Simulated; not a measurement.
HfWC2:

```
W Hf C
1.0
     1.58808    0.91688    5.21307
    -1.58808    0.91688    5.21307
     0.00000   -1.83376    5.21307
W Hf C
1 1 2
Direct
  0.50000 0.50000 0.50000
  0.00000 0.00000 0.00000
  0.75425 0.75425 0.75425
  0.24575 0.24575 0.24575
```

The cell comes from a database or a generator and needn't be the stable form of this composition.

```yaml
Program: an electronic-structure code
Task: single point
Functional: PBEsol
Potentials_or_basis: built-in PAW
Cutoff: "420 eV (not typed: the program's choice for these potentials)"
k_mesh: 10 × 10 × 10
Occupations: fermi-dirac, width 0.05 eV
Spin: no spin polarisation
```

On this cell: pressure -8.5 GPa; largest force 0.057 eV/Å; band gap on the k mesh none (metal or under the smearing width).

The same run follows on a disturbed copy (atoms moved at random, drawn with an rms of 0.05 Å):

```xyz
4
Lattice="1.5881 0.9169 5.2131 -1.5881 0.9169 5.2131 0.0000 -1.8338 5.2131" Properties=species:S:1:pos:R:3 pbc="T T T"
W     0.0120   -0.0082    7.8516
Hf   -0.0017   -0.0140    0.0547
C     0.0134   -0.0193   11.8064
C     0.0221    0.0222    3.8526
```

Question: What changes?

Answer: The energy (extrapolated to zero smearing) moves by +6.2 meV/atom; pressure -8.3 GPa; largest force 0.592 eV/Å; band gap on the k mesh none (metal or under the smearing width).

Forces in eV/Å, atoms in the order of the input:
```
W    0.087  0.121 -0.296
Hf   0.203  0.140 -0.485
C   -0.090  0.182  0.444
C   -0.200 -0.443  0.337
```

Stress tensor (GPa, compression positive):
```
-8.22 -0.06 -0.13
-0.06 -8.17 -0.25
-0.13 -0.25 -8.41
```

Caveats: the PAW data sets come from PBE, with cores solved anew for the run's functional, which leaves a small shift of forces and pressure.

Cost: of two timed runs behind this (PBEsol single point; inputs of 4 atoms), the shorter took 8.2 s of wall time and the longer 51 s, on one thread of Intel Xeon at 2.3 GHz. Launch command: `dft run input.yaml --threads 1 --pin off --max-ram 3584MiB --backend cpu --events-out ev --progress --plain --runs-dir out`. The hosts were shared, so the times are rough. The program was a development build.
